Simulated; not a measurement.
# HfO2: a test of stability by relaxation

This session takes HfO2 and sets out to disturb the structure and relax it again.

Program: an electronic-structure code. Level of theory: DFT r2SCAN, scalar-relativistic, plane waves, PAW. These are calculated values, not measurements.

1 further run of the same task is left out (set aside as unsound or not needed).

### 1 The system as given

The structure is tetragonal, space group P4_2/nmc (No. 137). The conventional cell has a = 3.577 Å, b = 3.577 Å, c = 5.203 Å, α = 90.00°, β = 90.00°, γ = 90.00°. Hf (site symmetry -4m2) has 4 O at 2.06 Å as nearest neighbours. O (site symmetry 2mm) is surrounded by 2 Hf at 2.06 Å.

As a file:

```cif
data_structure
_symmetry_space_group_name_H-M 'P 1'
_symmetry_Int_Tables_number 1
_cell_length_a 3.5768
_cell_length_b 3.5768
_cell_length_c 5.2027
_cell_angle_alpha 90.000
_cell_angle_beta 90.000
_cell_angle_gamma 90.000
_cell_volume 66.56
loop_
_atom_site_label
_atom_site_type_symbol
_atom_site_fract_x
_atom_site_fract_y
_atom_site_fract_z
_atom_site_occupancy
Hf1 Hf 0.50000 0.50000 0.50000 1
Hf2 Hf 0.00000 0.00000 0.00000 1
O1 O 0.00000 0.50000 0.69616 1
O2 O 0.50000 0.00000 0.80384 1
O3 O 0.50000 0.00000 0.30384 1
O4 O 0.00000 0.50000 0.19616 1
```

It goes back to an entry of the Materials Project, which need not be the stable form.

This cell was relaxed beforehand with the same method: volume 11.09 Å³/atom, gap on the mesh 5.26 eV.

### 2 The reference: the undisturbed cell on the scan's mesh

input.yaml reads:

```yaml
crystal:
  lattice:
    - [3.5768243321, 0.0, 0.0]
    - [0.0, 3.5768243321, 0.0]
    - [0.0, 0.0, 5.2026739521]
  atoms:
    - { symbol: Hf, position: [0.5, 0.5, 0.5] }
    - { symbol: Hf, position: [0.0, 0.0, 0.0] }
    - { symbol: O, position: [0.0, 0.5, 0.6961635346] }
    - { symbol: O, position: [0.5, 0.0, 0.8038364654] }
    - { symbol: O, position: [0.5, 0.0, 0.3038364654] }
    - { symbol: O, position: [0.0, 0.5, 0.1961635346] }
basis:
  ecutwfc: 500
kpoints:
  mp_grid: { grid: [6, 6, 4] }
hamiltonian:
  xc: r2scan
scf:
  occupations: { method: gaussian, width: 0.05 }
output:
  forces: true
  stress: true
  eigenvalues: true
  write_density: true
  write_potential: true
  elf: true
  volumetric_format: npy
```

Run with:

```bash
$ dft run input.yaml --threads 2 --pin off --max-ram 5120MiB --backend cpu --events-out ev --progress --plain --runs-dir out
```

Output:

```text
Warning: RAYON_NUM_THREADS=2 ignored (pool sized by the plan → 2); use --threads N
Engine: dft, x86_64-unknown-linux-gnu
Pseudopotentials: kind: paw
Pseudopotential: Hf, paw, valence charge 26, recommended cutoff 500 eV (meta_gga), Hf.paw
Pseudopotential: O, paw, valence charge 6, recommended cutoff 500 eV (meta_gga), O.paw
Functional definition: r2SCAN
  parameter k0 = 0.174
  parameter k1 = 0.065
  parameter a1 = 4.9479
  exchange = r2scan_x(k0 = k0, k1 = k1, a1 = a1)
  correlation = r2scan_c
Crystal: 6 atoms, lattice volume = 66.561 Å³
Basis set: ecut = 500 eV, 1707 PW (Γ), exchange–correlation on 108×108×160 points (64 copies of the dense FFT grid, shifted against one another)
Bands: 46, of which v1, the nominal top of the filled ones, is band 38 counted from 1 (37 counted from 0)
Symmetry: 16 space group operations
Space group: P42/nmc (ITA 137), of the structure as read, at distance tolerance 4.1e-5 Å
k-points: 30 of 144
Non-local potential: Hf, projectors of the file, l = 0: 3, l = 1: 2, l = 2: 2, l = 3: 3
Non-local potential: O, projectors of the file, l = 0: 2, l = 1: 2, l = 2: 1
PAW form: soft (Blöchl's): semilocal exchange-correlation on the pseudo side does not see the compensation charge
PAW frozen core: Hf, regenerated for the run's functional (the file was generated under x = pbe(κ = 0.804, μ = 0.2195149727645171), c = pbe(β = 0.06672455060314922))
PAW frozen core: O, regenerated for the run's functional (the file was generated under x = pbe(κ = 0.804, μ = 0.2195149727645171), c = pbe(β = 0.06672455060314922))
PAW one-centre angular grid: Hf, 974 points (default); XC on 160 Gauss nodes
PAW one-centre angular grid: O, 302 points (default); XC on 160 Gauss nodes
Initial density: superposition of atomic densities (neutral atoms: chi_scale 0, normalization atom), corrected by the library's trained network
Initial wavefunctions: pseudopotential atomic-orbital guess
Functional: x = r2scan, c = r2scan; τ floored in thin density (d = 2e-4 eV/Å³)
SCF iter   1: F=—  HF=-33752.469848 eV  |F-HF|=—  |Δ(HF+E_count)|=         —  Δρ=1.07e-2  dr2=6.16e-2  dr2_τ=4.29e-1  ethr=1.77e-3  ⟨swp⟩=6.0  Hψ=4499  notcnv=0
preconditioner: auto → Resta (q_TF=auto, 2.789 Å⁻¹)  ε∞=5.0  [insulator: Δε(μ)=5.405 eV  Ē_g=19.314 eV  σ=0.050 eV  W_gap=1.00  n_scr=28 (ndim 8)  ℏωp=38.6 eV  f_vac=0.057  D(μ)=0.00/eV (n_scr^D=0)  ε∞_Penn≈5.0]
SCF iter   2: F=—  HF=-33752.581031 eV  |F-HF|=—  |Δ(HF+E_count)|=   1.11e-1  Δρ=5.71e-3  dr2=1.64e-2  dr2_τ=2.45e-3  ethr=8.10e-5  ⟨swp⟩=2.0  Hψ=2891  notcnv=0  defer=110
SCF iter   3: F=—  HF=-33752.579972 eV  |F-HF|=—  |Δ(HF+E_count)|=   1.06e-3  Δρ=3.45e-3  dr2=3.23e-3  dr2_τ=7.84e-4  ethr=2.16e-5  ⟨swp⟩=2.0  Hψ=2024  notcnv=0  defer=110
SCF iter   4: F=—  HF=-33752.580201 eV  |F-HF|=—  |Δ(HF+E_count)|=   2.29e-4  Δρ=9.43e-4  dr2=3.59e-4  dr2_τ=6.59e-5  ethr=4.26e-6  ⟨swp⟩=2.0  Hψ=1690  notcnv=0  defer=110
SCF iter   5: F=—  HF=-33752.580234 eV  |F-HF|=—  |Δ(HF+E_count)|=   3.22e-5  Δρ=1.65e-4  dr2=8.90e-6  dr2_τ=1.79e-6  ethr=4.72e-7  ⟨swp⟩=2.0  Hψ=2333  notcnv=0  defer=110
SCF iter   6: F=—  HF=-33752.580240 eV  |F-HF|=—  |Δ(HF+E_count)|=   5.98e-6  Δρ=2.02e-5  dr2=2.48e-7  dr2_τ=5.76e-8  ethr=1.17e-8  ⟨swp⟩=2.0  Hψ=2321  notcnv=0  defer=110
SCF iter   7: F=-33752.580240 eV  HF=-33752.580240 eV  |F-HF|=5.02e-9  |Δ(HF+E_count)|=   5.42e-8  Δρ=6.52e-6  dr2=3.09e-8  dr2_τ=3.58e-9  ethr=1.32e-10  ⟨swp⟩=12.6  Hψ=10167  notcnv=0
SCF 1 converged in 7 iterations: F = -33752.580240 eV  dr2 = 3.09e-8
SCF converged after 7 iterations
Free energy (F): -33752.580240 eV
Harris-Foulkes:  -33752.580240 eV  (|F-HF|=5.02e-9)
Internal energy: -33752.580240 eV  (E = F + TS)
E sigma→0 (E₀):  -33752.580240 eV
Fermi energy:    17.124950 eV
--- Per-component energies (eV) ---
  E_band       = 16.195351
  E_kinetic    = 1550.247292
  E_local      = -11685.106053  (includes V_loc(G=0)·N_el)
  E_nonlocal   = -2304.665427
  E_hartree    = 5355.825332
  E_xc         = -862.151293
  E_vxc        = -1010.843733  (∫ρ·V_xc dr)
  E_paw        = -14543.146229  (= ΣΔE_a)
  E_vpaw       = 2699.584604  (= ΣTr[D̂ρ^β])
  E_aug_tail   = 0.004053  (compensation charges beyond the density's cutoff)
  E_vtau       = 55.326996  (kinetic-family band-sum trace: ∫τ·v_τ [+ j·A + Jᵃ·Aᵃ] dr)
  E_ewald      = -11264.103196
  E_core_change = 0.515280  (= ΣΔE_core)
  E_smearing   = -0.000000  (= −TS)
  E_closure    = 0.000000  (closes the sum)
  Σ components = -33752.580240   (vs F -33752.580240, Δ=0.00e0)
--- Forces (eV/Å), atoms counted from 1 ---
  atom   1  Hf    -0.00000000     0.00000000    -0.00000000
  atom   2  Hf     0.00000000     0.00000000     0.00000000
  atom   3  O     -0.00000000     0.00000000    -0.00009500
  atom   4  O      0.00000000     0.00000000     0.00009500
  atom   5  O     -0.00000000     0.00000000     0.00009500
  atom   6  O      0.00000000     0.00000000    -0.00009500
  max |Σ_I F_I| component: 2.78e-17 eV/Å
--- Stress (GPa, compression-positive) ---
       -0.010680       0.000000      -0.000000
        0.000000      -0.010680       0.000000
       -0.000000       0.000000      -0.009708
  P = ⅓ Tr σ = -0.0104 GPa (-0.104 kbar)
--- Band table (eV; the first three rows and the last of 30) ---
  k-point 0: bands = ["-47.3022", "-47.2860", "-15.6811", "-15.2938", "-15.2938", "-15.2543", "-15.1889", "-15.1889", "-4.4979", "-2.9443", "-2.6298", "-2.1484", "4.3386", "4.3386", "4.3432", "4.3515", "4.3515", "4.3663", "4.3730", "4.3817", "4.3817", "4.3969", "4.3992", "4.3992", "4.4033", "4.5471", "9.2103", "9.7298", "9.9355", "9.9355", "11.8238", "11.8238", "13.1555", "13.1555", "13.8191", "14.3530", "14.4223", "14.4223", "19.7573", "19.7812", "21.0004", "21.1784", "21.6179", "22.6110", "24.0779", "24.0779"]
  k-point 1: bands = ["-47.2998", "-47.2884", "-15.6232", "-15.3218", "-15.2786", "-15.2786", "-15.2043", "-15.2043", "-4.2546", "-2.9541", "-2.8309", "-2.2558", "4.3407", "4.3407", "4.3438", "4.3537", "4.3537", "4.3764", "4.3796", "4.3796", "4.3847", "4.3872", "4.3933", "4.3965", "4.3965", "4.5103", "9.7570", "10.0944", "10.0944", "10.3149", "11.3354", "11.3354", "12.9227", "13.4875", "13.5311", "13.5311", "14.4573", "14.4573", "19.9561", "20.0760", "20.9367", "20.9960", "22.3202", "23.4758", "24.1774", "24.1774"]
  k-point 2: bands = ["-47.2941", "-47.2941", "-15.4773", "-15.4773", "-15.2441", "-15.2441", "-15.2389", "-15.2389", "-3.6381", "-3.6381", "-2.5460", "-2.5460", "4.3434", "4.3434", "4.3552", "4.3552", "4.3569", "4.3569", "4.3782", "4.3782", "4.3848", "4.3848", "4.3931", "4.3931", "4.4405", "4.4405", "10.4317", "10.4317", "10.7725", "10.7725", "11.1891", "11.1891", "11.7850", "11.7850", "13.8040", "13.8040", "14.4923", "14.4923", "20.4140", "20.4140", "20.7238", "20.7238", "23.7722", "23.7722", "24.4328", "24.4328"]
  k-point 29: bands = ["-47.2831", "-47.2831", "-15.5378", "-15.5378", "-15.5378", "-15.5378", "-15.3494", "-15.3494", "-2.5839", "-2.5839", "-2.5839", "-2.5839", "4.3201", "4.3201", "4.3429", "4.3429", "4.3548", "4.3548", "4.3548", "4.3548", "4.3593", "4.3593", "4.4078", "4.4078", "4.4078", "4.4078", "9.9931", "9.9931", "10.0768", "10.0768", "12.5941", "12.5941", "12.5941", "12.5941", "13.0469", "13.0469", "14.4685", "14.4685", "20.9534", "20.9534", "21.3192", "21.3192", "22.3852", "22.3852", "22.3852", "22.3852"]
```

Wall time 23 s (2 threads of Intel Xeon at 2.50GHz (Skylake/Cascade Lake), shared host); peak memory 0.54 GiB.

Density in a lattice plane of the grid's cell (edges 3.58 and 5.20 Å, at 0.000 of the third edge), which holds Hf and O.

Ten even steps from ' ' (0.02 e/Å³) to '@' (35.50 e/Å³):
```
##++--..                  ..--++
--::..                      ..::
              ......            
            ....::....          
              ......            
                                
                                
                                
                                
                                
                                
                                
              ......            
            ....::....          
              ......            
                                
                                
--::..                      ..::
##++--..                  ..--++
@@%%==..                  ..==%%
```
Columns run along the first of these edges and rows up along the second, over one cell in 16 and 20 even steps from the bottom left corner. Atoms in the plane (fractional): Hf at (0.00, 0.00), O at (0.50, 0.80), O at (0.50, 0.30).

ELF in the same plane.

Values, 12 rows by 8 columns:
```
0.84 0.74 0.26 0.74 0.79 0.74 0.26 0.74
0.47 0.24 0.46 0.78 0.35 0.78 0.46 0.24
0.03 0.07 0.58 0.80 0.58 0.80 0.58 0.07
0.02 0.05 0.35 0.73 0.82 0.73 0.35 0.05
0.02 0.02 0.06 0.14 0.19 0.14 0.06 0.02
0.01 0.03 0.15 0.32 0.38 0.32 0.15 0.03
0.02 0.11 0.55 0.78 0.80 0.78 0.55 0.11
0.02 0.16 0.69 0.76 0.32 0.76 0.69 0.16
0.03 0.08 0.60 0.81 0.56 0.81 0.60 0.08
0.47 0.29 0.19 0.70 0.79 0.70 0.19 0.29
0.84 0.81 0.28 0.11 0.18 0.11 0.28 0.81
0.74 0.84 0.38 0.19 0.37 0.19 0.38 0.84
```
Columns run along the first of these edges and rows up along the second, over one cell in 8 and 12 even steps from the bottom left corner. Atoms in the plane (fractional): Hf at (0.00, 0.00), O at (0.50, 0.80), O at (0.50, 0.30).

Both are smooth fields of the valence electrons: close to the nuclei they are not physical.

The highest ELF values outside the cores: 0.84 in the shell around O, 0.6 Å from O.

The reference gives a free energy of -33752.5802 eV, pressure -0.01 GPa, largest force 0.000 eV/Å and gap on the mesh 5.26 eV.

### 3 The disturbance

All atoms moved at random, sigma 0.4 Å a component, cell strained at random, sigma 0.1. Displacements in the unstrained cell, with the mean shift removed:

| atom | ux (Å) | uy (Å) | uz (Å) |
| --- | --- | --- | --- |
| Hf1 | 0.700 | 1.066 | 0.029 |
| Hf2 | -0.366 | 0.073 | -0.216 |
| O3 | -0.624 | -0.886 | -0.170 |
| O4 | 0.068 | -0.124 | 0.136 |
| O5 | 0.017 | 0.022 | -0.025 |
| O6 | 0.205 | -0.150 | 0.246 |

Strain (xx, yy, zz, yz, xz, xy; engineering shear): (-0.0340, -0.0183, -0.0451, -0.0733, -0.2196, 0.0741).

### 4 Single point of the disturbed structure

input.yaml reads:

```yaml
crystal:
  lattice:
    - [3.4552387627, 0.1325001664, -0.3927260498]
    - [0.1325001664, 3.5113463581, -0.1311581626]
    - [-0.5712401281, -0.1907762565, 4.9680550782]
  atoms:
    - { symbol: Hf, position: [0.6958309576, 0.7979925087, 0.5056031214] }
    - { symbol: Hf, position: [-0.1023861244, 0.0203890345, -0.0415713054] }
    - { symbol: O, position: [-0.1744676355, 0.2521819879, 0.6633966823] }
    - { symbol: O, position: [0.5189735231, -0.0347180215, 0.8299566632] }
    - { symbol: O, position: [0.5047402361, 0.0061625408, 0.2990746658] }
    - { symbol: O, position: [0.057309043, 0.4579919496, 0.2435401727] }
basis:
  ecutwfc: 500
kpoints:
  mp_grid: { grid: [6, 6, 4] }
hamiltonian:
  xc: r2scan
scf:
  occupations: { method: gaussian, width: 0.05 }
output:
  forces: true
  stress: true
  eigenvalues: true
```

Run with:

```bash
$ dft run input.yaml --threads 2 --pin off --max-ram 5120MiB --backend cpu --events-out ev --progress --plain --runs-dir out
```

Output, shortened:

```text
Warning: RAYON_NUM_THREADS=2 ignored (pool sized by the plan → 2); use --threads N
[...]
Pseudopotentials: kind: paw
Pseudopotential: Hf, paw, valence charge 26, recommended cutoff 500 eV (meta_gga), Hf.paw
Pseudopotential: O, paw, valence charge 6, recommended cutoff 500 eV (meta_gga), O.paw
Functional definition: r2SCAN
[...]
Crystal: 6 atoms, lattice volume = 59.334 Å³
[...]
  atom   3  O      6.62158160    13.19249355    -5.61322790
  atom   4  O    -62.13211830   -13.14314843   -14.58257218
  atom   5  O    -23.35493107    29.68651185   -46.46888524
  atom   6  O     -1.88312736     4.21786839    -0.37106694
[...]
--- Stress (GPa, compression-positive) ---
      272.051429      -0.820634     133.276692
       -0.820621     156.530188     -80.059369
      133.276676     -80.059371     293.521116
  P = ⅓ Tr σ = 240.7009 GPa (2407.009 kbar)
--- Band table (eV; the first three rows and the last of 76) ---
[...]
```

Run time: 73 s. Hardware: 2 threads of Intel Xeon at 2.50GHz (Skylake/Cascade Lake), shared host; peak memory 0.55 GiB.

(Part 1 of 3 ends here.)
